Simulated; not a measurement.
# AlAs (singlet): the correlation ladder at distance Al1–As2 = 4.714 Å, cc-pVDZ, part 2 of 2

Gaussian basis; cc-pVDZ, core rule «outside noble gas», up to 19 orbitals frozen.

## Step 11: CASSCF and NEVPT2, 2 electrons in 2 orbitals

Input file in.yaml:

```yaml
crystal:
  periodic: [false, false, false]
  atoms:
    - {symbol: Al, position_ang: [0.000000, 0.000000, 0.000000]}
    - {symbol: As, position_ang: [0.000000, 0.000000, 4.714000]}
basis:
  gaussian: {orbitals: cc-pVDZ}
correlation: {method: sc_nevpt2, electrons: outside_noble_gas, active_space: {window: {electrons: 2, orbitals: 2}}}
```

Command:

```
> dft run in.yaml --threads 1 --pin off --events-out ev --progress --plain --max-ram 2393MiB
```

The log of the run (excerpt; [...] marks lines left out):

```text
Functional definition: HF
  name "HF"
  cite "Fock, Z. Phys. 61, 126 (1930) doi:10.1007/BF01340294"
  parent pbe
[...]
511 factors; integrals over basis functions are off by at most 2.2e-4 eV
[...]
mean field -67372.69220474 eV, -2475.9007716734 hartree, gradient 4.2e-6 eV, S^2 0.000000; 8 other end points of the search recorded, 0 dependent functions left out; unrestricted orbitals would lower it
reference -67372.69220474 eV, -2475.9007716734 hartree; 23, 23 occupied and 22, 22 virtual orbitals, 511 factors
state -67374.08549267 eV, -2475.9519740601 hartree
state -67374.08549267 eV, -2475.9519740601 hartree; corrected -67376.77744513 eV, -2476.0509014886 hartree
state -67373.08265154 eV, -2475.9151203283 hartree
state -67373.08265154 eV, -2475.9151203283 hartree; corrected -67376.08949361 eV, -2476.0256197365 hartree
state -67374.08549267 eV, -2475.9519740601 hartree; corrected -67376.77744513 eV, -2476.0509014886 hartree
Total energy: -67376.77744513 eV, -2476.0509014886 hartree
```

Run time: 4.2 s. Hardware: 1 thread of Arm Neoverse V1, shared host.

From the report: 4 determinants; active occupations 1.43, 0.57.

## Step 12: CASSCF and MRCISD+Q, 8 electrons in 8 orbitals

Input file in.yaml:

```yaml
crystal:
  periodic: [false, false, false]
  atoms:
    - {symbol: Al, position_ang: [0.000000, 0.000000, 0.000000]}
    - {symbol: As, position_ang: [0.000000, 0.000000, 4.714000]}
basis:
  gaussian: {orbitals: cc-pVDZ}
correlation: {method: fic_mrcisd_q, electrons: outside_noble_gas, active_space: {window: {electrons: 8, orbitals: 8}, shells: [{species: Al, l: s, shell: 3}, {species: Al, l: p, shell: 3}, {species: As, l: s, shell: 4}, {species: As, l: p, shell: 4}]}}
```

Same command.

The log of the run (excerpt; [...] marks lines left out):

```text
Functional definition: HF
  name "HF"
  cite "Fock, Z. Phys. 61, 126 (1930) doi:10.1007/BF01340294"
  parent pbe
[...]
817 factors; integrals over basis functions are off by at most 1.6e-7 eV
[...]
mean field -67372.69221378 eV, -2475.9007720054 hartree, gradient 6.1e-6 eV, S^2 0.000000; 9 other end points of the search recorded, 0 dependent functions left out; unrestricted orbitals would lower it
reference -67372.69221378 eV, -2475.9007720054 hartree; 23, 23 occupied and 22, 22 virtual orbitals, 817 factors
state -67375.36408056 eV, -2475.9989612987 hartree
contracted CI cycle   1: correlation 0.00000000 eV, 0.0000000000 hartree, residual 9.92e0 eV
contracted CI cycle   2: correlation -2.53459706 eV, -0.0931447238 hartree, residual 1.91e0 eV
contracted CI cycle   3: correlation -2.62731263 eV, -0.0965519583 hartree, residual 3.47e-1 eV
[...]
contracted CI cycle   8: correlation -2.63090403 eV, -0.0966839397 hartree, residual 3.11e-4 eV
contracted CI cycle   1: correlation 0.00000000 eV, 0.0000000000 hartree, residual 9.92e0 eV
contracted CI cycle   2: correlation -2.53459706 eV, -0.0931447238 hartree, residual 1.91e0 eV
contracted CI cycle   3: correlation -2.62731263 eV, -0.0965519583 hartree, residual 3.47e-1 eV
contracted CI cycle   4: correlation -2.63066143 eV, -0.0966750245 hartree, residual 9.15e-2 eV
contracted CI cycle   5: correlation -2.63089568 eV, -0.0966836329 hartree, residual 1.68e-2 eV
contracted CI cycle   6: correlation -2.63090349 eV, -0.0966839200 hartree, residual 4.43e-3 eV
contracted CI cycle   7: correlation -2.63090399 eV, -0.0966839383 hartree, residual 1.20e-3 eV
contracted CI cycle   8: correlation -2.63090403 eV, -0.0966839397 hartree, residual 3.11e-4 eV
state -67375.36408056 eV, -2475.9989612987 hartree; corrected -67378.20115322 eV, -2476.1032217959 hartree
Total energy: -67378.20115322 eV, -2476.1032217959 hartree
Checks for a lower state left out: starts, orbital_swaps
```

It took 9.5 s on 1 thread of Arm Neoverse V1, shared host.

From the report: 1,284 determinants; active occupations 2.00, 1.91, 1.47, 1.00, 1.00, 0.53, 0.05, 0.05.

## Step 13: CASSCF and NEVPT4(SD), 8 electrons in 8 orbitals

Input file in.yaml:

```yaml
crystal:
  periodic: [false, false, false]
  atoms:
    - {symbol: Al, position_ang: [0.000000, 0.000000, 0.000000]}
    - {symbol: As, position_ang: [0.000000, 0.000000, 4.714000]}
basis:
  gaussian: {orbitals: cc-pVDZ}
correlation: {method: fic_nevpt4_sd, electrons: outside_noble_gas, active_space: {window: {electrons: 8, orbitals: 8}, shells: [{species: Al, l: s, shell: 3}, {species: Al, l: p, shell: 3}, {species: As, l: s, shell: 4}, {species: As, l: p, shell: 4}]}}
```

The command is unchanged.

The log of the run (excerpt; [...] marks lines left out):

```text
Functional definition: HF
  name "HF"
  cite "Fock, Z. Phys. 61, 126 (1930) doi:10.1007/BF01340294"
  parent pbe
[...]
817 factors; integrals over basis functions are off by at most 1.6e-7 eV
[...]
mean field -67372.69221378 eV, -2475.9007720054 hartree, gradient 6.1e-6 eV, S^2 0.000000; 9 other end points of the search recorded, 0 dependent functions left out; unrestricted orbitals would lower it
reference -67372.69221378 eV, -2475.9007720054 hartree; 23, 23 occupied and 22, 22 virtual orbitals, 817 factors
state -67375.36408056 eV, -2475.9989612987 hartree
state -67375.36408056 eV, -2475.9989612987 hartree; corrected -67378.11638480 eV, -2476.1001066138 hartree
Total energy: -67378.11638480 eV, -2476.1001066138 hartree
Checks for a lower state left out: starts, orbital_swaps
```

It took 9 s on 1 thread of Arm Neoverse V1, shared host.

From the report: 1,284 determinants; active occupations 2.00, 1.91, 1.47, 1.00, 1.00, 0.53, 0.05, 0.05.

## Step 14: CASSCF and NEVPT2, 8 electrons in 8 orbitals

Input file in.yaml:

```yaml
crystal:
  periodic: [false, false, false]
  atoms:
    - {symbol: Al, position_ang: [0.000000, 0.000000, 0.000000]}
    - {symbol: As, position_ang: [0.000000, 0.000000, 4.714000]}
basis:
  gaussian: {orbitals: cc-pVDZ}
correlation: {method: sc_nevpt2, electrons: outside_noble_gas, active_space: {window: {electrons: 8, orbitals: 8}, shells: [{species: Al, l: s, shell: 3}, {species: Al, l: p, shell: 3}, {species: As, l: s, shell: 4}, {species: As, l: p, shell: 4}]}}
```

Same command.

The log of the run (excerpt; [...] marks lines left out):

```text
Functional definition: HF
  name "HF"
  cite "Fock, Z. Phys. 61, 126 (1930) doi:10.1007/BF01340294"
  parent pbe
[...]
817 factors; integrals over basis functions are off by at most 1.6e-7 eV
[...]
mean field -67372.69221378 eV, -2475.9007720054 hartree, gradient 6.1e-6 eV, S^2 0.000000; 9 other end points of the search recorded, 0 dependent functions left out; unrestricted orbitals would lower it
reference -67372.69221378 eV, -2475.9007720054 hartree; 23, 23 occupied and 22, 22 virtual orbitals, 817 factors
state -67375.36408056 eV, -2475.9989612987 hartree
state -67375.36408056 eV, -2475.9989612987 hartree; corrected -67377.44967840 eV, -2476.0756056055 hartree
Total energy: -67377.44967840 eV, -2476.0756056055 hartree
Checks for a lower state left out: starts, orbital_swaps
```

Wall time 8 s (1 thread of Arm Neoverse V1, shared host).

From the report: 1,284 determinants; active occupations 2.00, 1.91, 1.47, 1.00, 1.00, 0.53, 0.05, 0.05.

## Step 15: How many determinants matter

Natural occupations of the CASSCF valence state about the gap (report; correlated orbitals 1 to 8): 2.000, 1.911, 1.465, 1.000, 1.000, 0.532, 0.047, 0.047. The count of effectively unpaired electrons, Σ n²(2 − n)², is 3.27; a single determinant of this spin has 0.

## Step 16: All levels against the top one

No level here is safe as a reference; RCCSDT(Q) serves as a yardstick only. Rows without a time come out of other runs: HF, MP2 and CCSD of CCSD(T), CCSDT of CCSDT(Q), CASSCF and MRCISD of the multireference runs.

Differences are taken before rounding.

```tsv
method	energy from the lowest RHF (meV)	from RCCSDT(Q) (meV)	time
RHF	0.0	+5516.7	
UHF	-2928.2	+2588.5	
RMP2	-3410.5	+2106.2	
UMP2	-5048.3	+468.4	
CISD	-4093.7	+1422.9	1.9 s
RCCSD	-4818.9	+697.8	
UCCSD	-6278.5	-761.9	
RCCSD(T)	-5347.0	+169.7	11 s
UCCSD(T)	-6579.8	-1063.2	61 s
BCCD(T)	-5274.6	+242.1	11 s
RCCSDT	-5444.8	+71.9	
UCCSDT	-6916.8	-1400.2	
RCCSDT(Q)	-5516.7	0	17 s
UCCSDT(Q)	-7060.2	-1543.5	2.3 min
RCCSDTQ	-5482.8	+33.9	6.6 min
CASSCF pair	-1393.3	+4123.4	
NEVPT2 pair	-4085.2	+1431.4	4.2 s
MRCISD pair	-4795.1	+721.5	
MRCISD+Q pair	-5289.1	+227.5	4.6 s
CASSCF valence	-2671.9	+2844.8	
NEVPT2 valence	-4757.5	+759.2	8 s
NEVPT4(SD) valence	-5424.2	+92.5	9 s
MRCISD valence	-5302.8	+213.9	
MRCISD+Q valence	-5508.9	+7.7	9.5 s
```

Among the levels timed on like hardware and quicker than the yardstick, those that no quicker one beats, quickest first: CISD (1.9 s, +1422.9 meV); MRCISD+Q pair (4.6 s, +227.5 meV); NEVPT4(SD) valence (9 s, +92.5 meV); MRCISD+Q valence (9.5 s, +7.7 meV).

The program flags RCCSD(T), UCCSD(T), BCCD(T), RCCSDT(Q), UCCSDT(Q), RCCSDTQ as in doubt (see the logs), so the zero of the table is itself unsure.

## Step 17: What came out

This closing draws on all 2 parts.

```
                      quantity        value
RCCSDT(Q) below the RHF energy   -5.5167 eV
           RMP2 from RCCSDT(Q)  +2106.2 meV
           UMP2 from RCCSDT(Q)   +468.4 meV
          RCCSD from RCCSDT(Q)   +697.8 meV
       RCCSD(T) from RCCSDT(Q)   +169.7 meV
       UCCSD(T) from RCCSDT(Q)  -1063.2 meV
      UCCSDT(Q) from RCCSDT(Q)  -1543.5 meV
    NEVPT2 pair from RCCSDT(Q)  +1431.4 meV
  MRCISD+Q pair from RCCSDT(Q)   +227.5 meV
 NEVPT2 valence from RCCSDT(Q)   +759.2 meV
                 T1 diagnostic        0.085
effectively unpaired electrons         3.27
```

In words: RCCSD(T) lands +169.7 meV from the yardstick (3.1 % of the correlation energy). CCSD(T) misses by +169.7 meV on the restricted determinant and by -1063.2 meV on the unrestricted one; the two need not hold the same state or core. With 3.3 effectively unpaired electrons against 0 the state is strongly multireference. Warnings: restricted reference is unstable; spin contamination; large T1 diagnostic.
